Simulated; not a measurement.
# C₃H₁₁SbSi: a spread of methods and bases

Aim: run C₃H₁₁SbSi under a spread of inputs, and see what each costs and gives.

The runs use an electronic-structure code, Gaussian basis; the settings change from run to run.

1 further run of the same task is left out (for a known fault of the program). Runs told in other sessions of the task aren't counted.

## Step 1: The geometry

An earlier PBE0-D4 in a triple-zeta def2 set relaxation fixed the geometry. Sb takes a core potential in def2 sets; no spin-orbit term is included.

16 atoms, charge 0, spin multiplicity 1.

Atoms are counted from 1 here; the program's logs count them from 0.

Bond lengths: C1–C2 1.518 Å, C1–H6 1.094 Å, C1–H7 1.093 Å, C1–H8 1.093 Å, C2–Sb3 2.178 Å, C2–H9 1.092 Å, C2–H10 1.093 Å, Sb3–C4 2.166 Å, Sb3–Si5 2.569 Å, C4–H11 1.090 Å, C4–H12 1.090 Å, C4–H13 1.090 Å, Si5–H14 1.492 Å, Si5–H15 1.489 Å, Si5–H16 1.489 Å. Angles: C2–C1–H6 111.3°, C2–C1–H7 111.7°, C2–C1–H8 111.7°, H6–C1–H7 107.3°, H6–C1–H8 107.4°, H7–C1–H8 107.3°, C1–C2–Sb3 112.9°, C1–C2–H9 111.6°, C1–C2–H10 111.1°, Sb3–C2–H9 107.6°, Sb3–C2–H10 105.8°, H9–C2–H10 107.5°, C2–Sb3–C4 95.0°, C2–Sb3–Si5 93.2°, C4–Sb3–Si5 93.0°, Sb3–C4–H11 109.5°, Sb3–C4–H12 108.6°, Sb3–C4–H13 110.7° and more.

## Step 2: PBE/def2-TZVP

Set apart from the defaults: D4 dispersion.

Input file in.yaml:

```yaml
crystal:
  periodic: [false, false, false]
  atoms:
    - {symbol: C, position_ang: [0.651538, 1.162002, -1.966936]}
    - {symbol: C, position_ang: [0.723521, -0.131117, -1.175543]}
    - {symbol: Sb, position_ang: [-1.171289, -0.660080, -0.241599]}
    - {symbol: C, position_ang: [-0.330417, -2.193445, 1.037148]}
    - {symbol: Si, position_ang: [-0.953469, 1.153706, 1.565273]}
    - {symbol: H, position_ang: [1.604712, 1.380975, -2.457596]}
    - {symbol: H, position_ang: [0.412424, 2.015258, -1.326446]}
    - {symbol: H, position_ang: [-0.113622, 1.116364, -2.746465]}
    - {symbol: H, position_ang: [1.476565, -0.078236, -0.386300]}
    - {symbol: H, position_ang: [0.982723, -0.973559, -1.821879]}
    - {symbol: H, position_ang: [-1.050741, -2.456867, 1.811642]}
    - {symbol: H, position_ang: [-0.124953, -3.077084, 0.432324]}
    - {symbol: H, position_ang: [0.592914, -1.846029, 1.500467]}
    - {symbol: H, position_ang: [0.437109, 1.186390, 2.104346]}
    - {symbol: H, position_ang: [-1.886009, 0.876111, 2.692475]}
    - {symbol: H, position_ang: [-1.273907, 2.503009, 1.023388]}
basis:
  gaussian: {orbitals: def2-TZVP}
hamiltonian: {xc: {name: PBE}, dispersion: d4}
output: {forces: true}
```

Command:

```console
> dft run in.yaml --threads 4 --pin off --events-out ev --progress --plain --max-ram 11315MiB
```

Standard output, shortened:

```text
Functional definition: PBE
  name "PBE"
  cite "Perdew, Burke & Ernzerhof, Phys. Rev. Lett. 77, 3865 (1996) doi:10.1103/PhysRevLett.77.3865"
  parent pbe
[...]
1659 factors; their error is unknown
[...]
mean field -17698.18103326 eV, -650.3961567142 hartree, gradient 1.6e-5 eV, S^2 0.000000; 0 other end points of the search recorded, 0 dependent functions left out
[...]
reference -17698.18108768 eV, -650.3961587142 hartree; 33, 33 occupied and 213, 213 virtual orbitals, 1659 factors
Total energy: -17698.59212519 eV, -650.4112640639 hartree
Atom 0 at     0.651538     1.162002    -1.966936 Å, force    -0.001603    -0.026846     0.020969 eV/Å
Atom 1 at     0.723521    -0.131117    -1.175543 Å, force     0.075348     0.061440    -0.036850 eV/Å
Atom 2 at    -1.171289    -0.660080    -0.241599 Å, force    -0.430564     0.001077    -0.180838 eV/Å
Atom 3 at    -0.330417    -2.193445     1.037148 Å, force     0.036978    -0.038817     0.053536 eV/Å
Atom 4 at    -0.953469     1.153706     1.565273 Å, force     0.012891    -0.020678    -0.018707 eV/Å
Atom 5 at     1.604712     1.380975    -2.457596 Å, force     0.207337     0.055245    -0.114806 eV/Å
Atom 6 at     0.412424     2.015258    -1.326446 Å, force    -0.051841     0.190053     0.131751 eV/Å
Atom 7 at    -0.113622     1.116364    -2.746465 Å, force    -0.165412     0.002368    -0.174688 eV/Å
Atom 8 at     1.476565    -0.078236    -0.386300 Å, force     0.162772     0.002499     0.177810 eV/Å
Atom 9 at     0.982723    -0.973559    -1.821879 Å, force     0.050058    -0.196206    -0.132503 eV/Å
Atom 10 at    -1.050741    -2.456867     1.811642 Å, force    -0.151399    -0.054728     0.163954 eV/Å
Atom 11 at    -0.124953    -3.077084     0.432324 Å, force     0.042804    -0.186562    -0.133141 eV/Å
Atom 12 at     0.592914    -1.846029     1.500467 Å, force     0.197901     0.071060     0.102078 eV/Å
Atom 13 at     0.437109     1.186390     2.104346 Å, force     0.150173     0.014077     0.069069 eV/Å
Atom 14 at    -1.886009     0.876111     2.692475 Å, force    -0.099797    -0.022764     0.123470 eV/Å
Atom 15 at    -1.273907     2.503009     1.023388 Å, force    -0.035647     0.148781    -0.051103 eV/Å
Dipole moment:     0.165910    -0.132425    -0.097044 e Å
```

Run time: 4.1 s. Hardware: 4 threads of Arm Neoverse V1, shared host; peak memory 0.35 GiB.

Largest force 0.467 eV/Å, dipole 1.12 D.

## Step 3: revPBE0/def2-SVPD

Options: unrestricted orbitals, atoms shaken by 0.03 Å, D3(BJ) dispersion.

Input file in.yaml:

```yaml
crystal:
  periodic: [false, false, false]
  atoms:
    - {symbol: C, position_ang: [0.638831, 1.148099, -1.968950]}
    - {symbol: C, position_ang: [0.724189, -0.128486, -1.202255]}
    - {symbol: Sb, position_ang: [-1.166389, -0.660864, -0.208334]}
    - {symbol: C, position_ang: [-0.373779, -2.178965, 1.024968]}
    - {symbol: Si, position_ang: [-0.968381, 1.211543, 1.612981]}
    - {symbol: H, position_ang: [1.592681, 1.341759, -2.486318]}
    - {symbol: H, position_ang: [0.414245, 2.020032, -1.292568]}
    - {symbol: H, position_ang: [-0.148351, 1.139983, -2.742124]}
    - {symbol: H, position_ang: [1.399934, -0.085512, -0.387025]}
    - {symbol: H, position_ang: [0.991565, -0.987458, -1.791955]}
    - {symbol: H, position_ang: [-1.084782, -2.468952, 1.829882]}
    - {symbol: H, position_ang: [-0.143167, -3.122786, 0.418098]}
    - {symbol: H, position_ang: [0.641418, -1.844670, 1.434340]}
    - {symbol: H, position_ang: [0.468777, 1.238894, 2.167587]}
    - {symbol: H, position_ang: [-1.858603, 0.885444, 2.703755]}
    - {symbol: H, position_ang: [-1.247627, 2.431827, 0.981668]}
basis:
  gaussian: {orbitals: def2-SVPD}
magnetization: {spin_polarized: true, initial_magnetization: 0}
hamiltonian: {xc: {name: revPBE0}, dispersion: d3bj}
output: {forces: true}
```

The command is unchanged.

Standard output, shortened:

```text
Functional definition: revPBE0
  name "revPBE0"
  cite "Zhang & Yang, Phys. Rev. Lett. 80, 890 (1998) doi:10.1103/PhysRevLett.80.890"
  cite "Adamo & Barone, J. Chem. Phys. 110, 6158 (1999) doi:10.1063/1.478522"
  cite "Perdew, Burke & Ernzerhof, Phys. Rev. Lett. 77, 3865 (1996) doi:10.1103/PhysRevLett.77.3865"
[...]
2121 factors; integrals over basis functions are off by at most 1.2e-3 eV
[...]
mean field -17699.26278754 eV, -650.4359104508 hartree, gradient 2.0e-5 eV, S^2 0.000000; 0 other end points of the search recorded, 0 dependent functions left out
[...]
reference -17699.26284465 eV, -650.4359125496 hartree; 33, 33 occupied and 171, 171 virtual orbitals, 2121 factors
Total energy: -17700.14147357 eV, -650.4682015668 hartree
Atom 0 at     0.638831     1.148099    -1.968950 Å, force    -0.107728     1.145714    -0.084144 eV/Å
[...]
Atom 6 at     0.414245     2.020032    -1.292568 Å, force     0.251166    -0.589147    -0.513096 eV/Å
Atom 7 at    -0.148351     1.139983    -2.742124 Å, force     0.055577    -0.080888     0.090512 eV/Å
Atom 8 at     1.399934    -0.085512    -0.387025 Å, force     1.160544     0.221923     0.979924 eV/Å
Atom 9 at     0.991565    -0.987458    -1.791955 Å, force     0.178083    -0.571971    -0.637274 eV/Å
Atom 10 at    -1.084782    -2.468952     1.829882 Å, force     0.455949     0.231738    -0.221874 eV/Å
Atom 11 at    -0.143167    -3.122786     0.418098 Å, force    -0.423794     1.100744     0.600153 eV/Å
Atom 12 at     0.641418    -1.844670     1.434340 Å, force    -1.299703    -0.407849    -0.130324 eV/Å
Atom 13 at     0.468777     1.238894     2.167587 Å, force    -0.608526     0.038189    -0.238995 eV/Å
Atom 14 at    -1.858603     0.885444     2.703755 Å, force    -0.674510    -0.043393     0.713120 eV/Å
Atom 15 at    -1.247627     2.431827     0.981668 Å, force    -0.491212     1.828764    -0.691419 eV/Å
Dipole moment:     0.156359    -0.072825    -0.035236 e Å
```

It took 12 s on 4 threads of Arm Neoverse V1, shared host; peak memory 0.96 GiB.

Largest force 2.714 eV/Å, dipole 0.85 D, ⟨S²⟩ 0.000.

## Step 4: PBEsol/def2-mTZVP

Input file in.yaml:

```yaml
crystal:
  periodic: [false, false, false]
  atoms:
    - {symbol: C, position_ang: [0.651538, 1.162002, -1.966936]}
    - {symbol: C, position_ang: [0.723521, -0.131117, -1.175543]}
    - {symbol: Sb, position_ang: [-1.171289, -0.660080, -0.241599]}
    - {symbol: C, position_ang: [-0.330417, -2.193445, 1.037148]}
    - {symbol: Si, position_ang: [-0.953469, 1.153706, 1.565273]}
    - {symbol: H, position_ang: [1.604712, 1.380975, -2.457596]}
    - {symbol: H, position_ang: [0.412424, 2.015258, -1.326446]}
    - {symbol: H, position_ang: [-0.113622, 1.116364, -2.746465]}
    - {symbol: H, position_ang: [1.476565, -0.078236, -0.386300]}
    - {symbol: H, position_ang: [0.982723, -0.973559, -1.821879]}
    - {symbol: H, position_ang: [-1.050741, -2.456867, 1.811642]}
    - {symbol: H, position_ang: [-0.124953, -3.077084, 0.432324]}
    - {symbol: H, position_ang: [0.592914, -1.846029, 1.500467]}
    - {symbol: H, position_ang: [0.437109, 1.186390, 2.104346]}
    - {symbol: H, position_ang: [-1.886009, 0.876111, 2.692475]}
    - {symbol: H, position_ang: [-1.273907, 2.503009, 1.023388]}
basis:
  gaussian: {orbitals: def2-mTZVP}
hamiltonian: {xc: {name: PBEsol}}
```

The command is unchanged.

Standard output:

```text
Functional definition: PBEsol
  name "PBEsol"
  cite "Perdew et al., Phys. Rev. Lett. 100, 136406 (2008) doi:10.1103/PhysRevLett.100.136406"
  cite "Perdew, Burke & Ernzerhof, Phys. Rev. Lett. 77, 3865 (1996) doi:10.1103/PhysRevLett.77.3865"
  parent pbesol
  exchange = pbesol_x
  correlation = pbesol_c
1622 factors; their error is unknown
mean field evaluation 1: about -17639.4233 eV, gradient 9.5e1 eV
mean field evaluation 2: about -17575.7358 eV, gradient 1.6e2 eV
mean field evaluation 4: about -17659.3993 eV, gradient 2.4e1 eV
mean field evaluation 8: about -17661.0529 eV, gradient 1.3e-1 eV
mean field evaluation 16: about -17660.9697 eV, gradient 4.2e-4 eV
mean field -17660.96974913 eV, -649.0286672451 hartree, gradient 1.6e-5 eV, S^2 0.000000; 0 other end points of the search recorded, 0 dependent functions left out
reference -17660.96980380 eV, -649.0286692543 hartree; 33, 33 occupied and 115, 115 virtual orbitals, 1622 factors
Total energy: -17660.96980380 eV, -649.0286692543 hartree
```

It took 2.2 s on 4 threads of Arm Neoverse V1, shared host.

## Step 5: SVWN5/x2c-TZVPPall

Set apart from the defaults: unrestricted orbitals, atoms shaken by 0.08 Å.

Input file in.yaml:

```yaml
crystal:
  periodic: [false, false, false]
  atoms:
    - {symbol: C, position_ang: [0.600016, 1.097631, -1.843890]}
    - {symbol: C, position_ang: [0.696483, -0.173111, -1.172525]}
    - {symbol: Sb, position_ang: [-1.176416, -0.706077, -0.280895]}
    - {symbol: C, position_ang: [-0.344548, -2.271971, 0.996751]}
    - {symbol: Si, position_ang: [-0.900698, 1.239069, 1.483499]}
    - {symbol: H, position_ang: [1.698497, 1.458186, -2.590318]}
    - {symbol: H, position_ang: [0.399836, 1.962588, -1.396906]}
    - {symbol: H, position_ang: [0.003585, 1.056500, -2.752286]}
    - {symbol: H, position_ang: [1.577808, 0.032190, -0.332071]}
    - {symbol: H, position_ang: [0.962292, -0.892711, -1.818286]}
    - {symbol: H, position_ang: [-0.999263, -2.417212, 1.880654]}
    - {symbol: H, position_ang: [-0.041075, -3.204016, 0.400454]}
    - {symbol: H, position_ang: [0.633279, -1.783806, 1.399208]}
    - {symbol: H, position_ang: [0.462592, 1.049675, 1.979267]}
    - {symbol: H, position_ang: [-1.771462, 0.696572, 2.651464]}
    - {symbol: H, position_ang: [-1.286582, 2.513600, 1.194363]}
basis:
  gaussian: {orbitals: x2c-TZVPPall}
magnetization: {spin_polarized: true, initial_magnetization: 0}
hamiltonian: {xc: {name: SVWN5}}
output: {forces: true}
```

Same command.

Standard output, shortened:

```text
Functional definition: SVWN5
  name "SVWN5"
  cite "Dirac, Proc. Camb. Phil. Soc. 26, 376 (1930) doi:10.1017/S0305004100016108"
  cite "Slater, Phys. Rev. 81, 385 (1951) doi:10.1103/PhysRev.81.385"
  cite "Vosko, Wilk & Nusair, Can. J. Phys. 58, 1200 (1980) doi:10.1139/p80-159"
[...]
1974 factors; their error is unknown
[...]
mean field -187308.85382192 eV, -6883.4734154544 hartree, gradient 4.1e-5 eV, S^2 0.000000; 0 other end points of the search recorded, 0 dependent functions left out
[...]
reference -187308.85387034 eV, -6883.4734172338 hartree; 47, 47 occupied and 302, 302 virtual orbitals, 1974 factors
Total energy: -187308.85387034 eV, -6883.4734172338 hartree
Relativity: scalar
Atom 0 at     0.600016     1.097631    -1.843890 Å, force     3.679574    -1.179279    -6.163280 eV/Å
Atom 1 at     0.696483    -0.173111    -1.172525 Å, force     1.642399     3.043595     5.003371 eV/Å
[...]
Atom 6 at     0.399836     1.962588    -1.396906 Å, force    -1.004381     3.612295     2.626899 eV/Å
Atom 7 at     0.003585     1.056500    -2.752286 Å, force    -0.898984    -0.076758    -0.202475 eV/Å
Atom 8 at     1.577808     0.032190    -0.332071 Å, force    -2.024706    -1.208753    -1.552571 eV/Å
Atom 9 at     0.962292    -0.892711    -1.818286 Å, force     1.235918    -3.036674    -2.323658 eV/Å
Atom 10 at    -0.999263    -2.417212     1.880654 Å, force     0.147354    -0.372472    -0.498795 eV/Å
Atom 11 at    -0.041075    -3.204016     0.400454 Å, force    -0.712602     1.086240     0.827694 eV/Å
Atom 12 at     0.633279    -1.783806     1.399208 Å, force    -1.277445    -0.816206    -0.534954 eV/Å
Atom 13 at     0.462592     1.049675     1.979267 Å, force     0.689147     0.270225     0.114844 eV/Å
Atom 14 at    -1.771462     0.696572     2.651464 Å, force     0.350740     0.459757    -0.546329 eV/Å
Atom 15 at    -1.286582     2.513600     1.194363 Å, force    -0.682691     2.729379    -0.741771 eV/Å
Dipole moment:     0.099050    -0.033863    -0.082796 e Å
```

It took 8 s on 4 threads of Arm Neoverse V1, shared host; peak memory 0.74 GiB.

Largest force 7.274 eV/Å, dipole 0.64 D, ⟨S²⟩ 0.000.

## Step 6: LC-wPBE/def2-mTZVPP

This run has high accuracy.

Input file in.yaml:

```yaml
crystal:
  periodic: [false, false, false]
  atoms:
    - {symbol: C, position_ang: [0.651538, 1.162002, -1.966936]}
    - {symbol: C, position_ang: [0.723521, -0.131117, -1.175543]}
    - {symbol: Sb, position_ang: [-1.171289, -0.660080, -0.241599]}
    - {symbol: C, position_ang: [-0.330417, -2.193445, 1.037148]}
    - {symbol: Si, position_ang: [-0.953469, 1.153706, 1.565273]}
    - {symbol: H, position_ang: [1.604712, 1.380975, -2.457596]}
    - {symbol: H, position_ang: [0.412424, 2.015258, -1.326446]}
    - {symbol: H, position_ang: [-0.113622, 1.116364, -2.746465]}
    - {symbol: H, position_ang: [1.476565, -0.078236, -0.386300]}
    - {symbol: H, position_ang: [0.982723, -0.973559, -1.821879]}
    - {symbol: H, position_ang: [-1.050741, -2.456867, 1.811642]}
    - {symbol: H, position_ang: [-0.124953, -3.077084, 0.432324]}
    - {symbol: H, position_ang: [0.592914, -1.846029, 1.500467]}
    - {symbol: H, position_ang: [0.437109, 1.186390, 2.104346]}
    - {symbol: H, position_ang: [-1.886009, 0.876111, 2.692475]}
    - {symbol: H, position_ang: [-1.273907, 2.503009, 1.023388]}
basis:
  gaussian: {orbitals: def2-mTZVPP}
hamiltonian: {xc: {name: LC-wPBE}}
accuracy: high
```

The command is unchanged.

Standard output, shortened:

```text
Functional definition: LC-wPBE
  name "LC-wPBE"
  cite "Vydrov & Scuseria, J. Chem. Phys. 125, 234109 (2006) doi:10.1063/1.2409292"
  cite "Heyd & Scuseria, J. Chem. Phys. 120, 7274 (2004) doi:10.1063/1.1668634"
  cite "Ernzerhof & Perdew, J. Chem. Phys. 109, 3313 (1998) doi:10.1063/1.476928"
  cite "Perdew, Burke & Ernzerhof, Phys. Rev. Lett. 77, 3865 (1996) doi:10.1103/PhysRevLett.77.3865"
  parent pbe
[...]
4051 factors; integrals over basis functions are off by at most 3.6e-8 eV
910 factors; integrals over basis functions are off by at most 2.5e-9 eV
[...]
mean field -17703.41545629 eV, -650.5885182128 hartree, gradient 3.8e-8 eV, S^2 0.000000; 0 other end points of the search recorded, 0 dependent functions left out
reference -17703.41545629 eV, -650.5885182129 hartree; 33, 33 occupied and 142, 142 virtual orbitals, 4051 factors
Total energy: -17703.41545629 eV, -650.5885182129 hartree
```

Run time: 14 s. Hardware: 4 threads of Arm Neoverse V1, shared host; peak memory 1.1 GiB.

## Step 7: CCSD/def2-mTZVPP

Options: charge +1, multiplicity 2, a point charge of 2.00 e beside it.

Changes to in.yaml since step 6:

```diff
@@ -20,4 +20,6 @@
 basis:
-  gaussian: {orbitals: def2-mTZVPP}
-hamiltonian: {xc: {name: LC-wPBE}}
-accuracy: high
+  gaussian: {orbitals: def2-mTZVPP, point_charges: [{charge: 2.00, position_ang: [5.372, 0.436, 0.127]}]}
+total_charge: 1
+magnetization: {spin_polarized: true, initial_magnetization: 1}
+hamiltonian: {xc: {name: HF}}
+correlation: {method: ccsd}
```

Launched as before.

Standard output, shortened:

```text
Functional definition: HF
  name "HF"
  cite "Fock, Z. Phys. 61, 126 (1930) doi:10.1007/BF01340294"
  parent pbe
[...]
1729 factors; integrals over basis functions are off by at most 1.1e-3 eV
[...]
mean field -17627.46372384 eV, -647.7973435272 hartree, gradient 2.1e-6 eV, S^2 0.761136; 5 other end points of the search recorded, 0 dependent functions left out
determinant -17627.46372384 eV, -647.7973435272 hartree, with singles and doubles -17648.62021305 eV, -648.5748301653 hartree
determinant -17625.73725876 eV, -647.7338971058 hartree, with singles and doubles -17647.13011368 eV, -648.5200700235 hartree
determinant -17625.30301511 eV, -647.7179389458 hartree, with singles and doubles -17646.56808133 eV, -648.4994157154 hartree
12 core orbitals not correlated: weight in the atoms' cores, before any rotation towards them, 1.000 or more for the frozen orbitals, at most 0.000 for the correlated occupied ones
reference -17627.46372384 eV, -647.7973435272 hartree; 21, 20 occupied and 142, 143 virtual orbitals, 1729 factors
second order -19.07130904 eV of doubles, -0.00000000 eV of singles
cycle   1  -21.04678571 eV  change   -8.3e-1 eV  update   2.9e-2
[...]
cycle  10  -21.08264343 eV  change    3.0e-6 eV  update   2.6e-5
Total energy: -17648.54636728 eV, -648.5721163830 hartree
```

It took 3.9 min on 4 threads of Arm Neoverse V1, shared host; peak memory 5.7 GiB.

⟨S²⟩ 0.761, T1 0.012.

## Step 8: BHLYP/def2-TZVPD

Changes to in.yaml since step 7:

```diff
@@ -20,6 +20,3 @@
 basis:
-  gaussian: {orbitals: def2-mTZVPP, point_charges: [{charge: 2.00, position_ang: [5.372, 0.436, 0.127]}]}
-total_charge: 1
-magnetization: {spin_polarized: true, initial_magnetization: 1}
-hamiltonian: {xc: {name: HF}}
-correlation: {method: ccsd}
+  gaussian: {orbitals: def2-TZVPD}
+hamiltonian: {xc: {name: BHLYP}}
```

Launched as before.

Standard output:

```text
Functional definition: BHLYP
  name "BHLYP"
  cite "Becke, J. Chem. Phys. 98, 1372 (1993) doi:10.1063/1.464304"
  cite "Becke, Phys. Rev. A 38, 3098 (1988) doi:10.1103/PhysRevA.38.3098"
  cite "Lee, Yang & Parr, Phys. Rev. B 37, 785 (1988) doi:10.1103/PhysRevB.37.785"
  parameter a = 0.5
  exchange = (1 - a)*b88_x + a*exact_x
  correlation = lyp_c
2068 factors; their error is unknown
mean field evaluation 1: about -17694.1184 eV, gradient 6.1e1 eV
mean field evaluation 2: about -17693.3415 eV, gradient 6.2e1 eV
mean field evaluation 4: about -17702.9682 eV, gradient 2.7e0 eV
mean field evaluation 8: about -17702.9823 eV, gradient 5.6e-2 eV
mean field evaluation 16: about -17703.2909 eV, gradient 2.6e-4 eV
mean field -17703.29094145 eV, -650.5839423768 hartree, gradient 6.1e-5 eV, S^2 0.000000; 0 other end points of the search recorded, 0 dependent functions left out
reference -17703.29118252 eV, -650.5839512359 hartree; 33, 33 occupied and 276, 276 virtual orbitals, 2068 factors
Total energy: -17703.29118252 eV, -650.5839512359 hartree
```

Wall time 8 s (4 threads of Arm Neoverse V1, shared host); peak memory 0.86 GiB.

## Step 9: BLYP/def2-TZVPD

Set apart from the defaults: finite nuclei.

Changes to in.yaml since step 8:

```diff
@@ -20,3 +20,3 @@
 basis:
-  gaussian: {orbitals: def2-TZVPD}
-hamiltonian: {xc: {name: BHLYP}}
+  gaussian: {orbitals: def2-TZVPD, nuclear_model: gaussian}
+hamiltonian: {xc: {name: BLYP}}
```

Launched as before.

Standard output:

```text
Functional definition: BLYP
  name "BLYP"
  cite "Becke, Phys. Rev. A 38, 3098 (1988) doi:10.1103/PhysRevA.38.3098"
  cite "Lee, Yang & Parr, Phys. Rev. B 37, 785 (1988) doi:10.1103/PhysRevB.37.785"
  parameter beta = 0.0042
  parameter a = 0.04918
  parameter b = 0.132
  parameter c = 0.2533
  parameter d = 0.349
  exchange = b88_x(beta = beta)
  correlation = lyp_c(a = a, b = b, c = c, d = d)
1771 factors; their error is unknown
mean field evaluation 1: about -17678.6560 eV, gradient 1.0e2 eV
mean field evaluation 2: about -17568.3405 eV, gradient 2.0e2 eV
mean field evaluation 4: about -17701.4254 eV, gradient 3.0e1 eV
mean field evaluation 8: about -17703.5956 eV, gradient 2.6e-1 eV
mean field evaluation 16: about -17703.5342 eV, gradient 1.3e-3 eV
mean field -17703.53415081 eV, -650.5928801558 hartree, gradient 1.7e-5 eV, S^2 0.000000; 0 other end points of the search recorded, 0 dependent functions left out
reference -17703.53462243 eV, -650.5928974876 hartree; 33, 33 occupied and 276, 276 virtual orbitals, 1771 factors
Total energy: -17703.53462243 eV, -650.5928974876 hartree
```

Run time: 6.5 s. Hardware: 4 threads of Arm Neoverse V1, shared host; peak memory 0.51 GiB.

## Step 10: All runs side by side

```tsv
level	charge	multiplicity	geometry	functions	energy (eV)	time
PBE/def2-TZVP	0	1	relaxed	246	-17698.592	4.1 s
revPBE0/def2-SVPD	0	1	shaken	204	-17700.141	12 s
PBEsol/def2-mTZVP	0	1	relaxed	148	-17660.970	2.2 s
SVWN5/x2c-TZVPPall	0	1	shaken	349	-187308.854	8 s
LC-wPBE/def2-mTZVPP	0	1	relaxed	175	-17703.415	14 s
CCSD/def2-mTZVPP	1	2	relaxed, point charge	175	-17648.546	3.9 min
BHLYP/def2-TZVPD	0	1	relaxed	309	-17703.291	8 s
BLYP/def2-TZVPD	0	1	relaxed	309	-17703.535	6.5 s
```

## Step 11: Outcome

| quantity | value |
| --- | --- |
| runs | 8 |
| quickest | PBEsol/def2-mTZVP, 2.2 s |
| slowest | CCSD/def2-mTZVPP, 3.9 min |
| spread of total energies, same state and geometry | 42.6 eV |

What this shows: CCSD/def2-mTZVPP took 107 times as long as PBEsol/def2-mTZVP. The jobs differ in tasks and options as well as level. At the PBE0-D4/def2-TZVP geometry and in the same state, the sound runs without point charges leave forces up to 0.47 eV/Å (PBE/def2-TZVP), against 7.3 eV/Å where the atoms were moved.
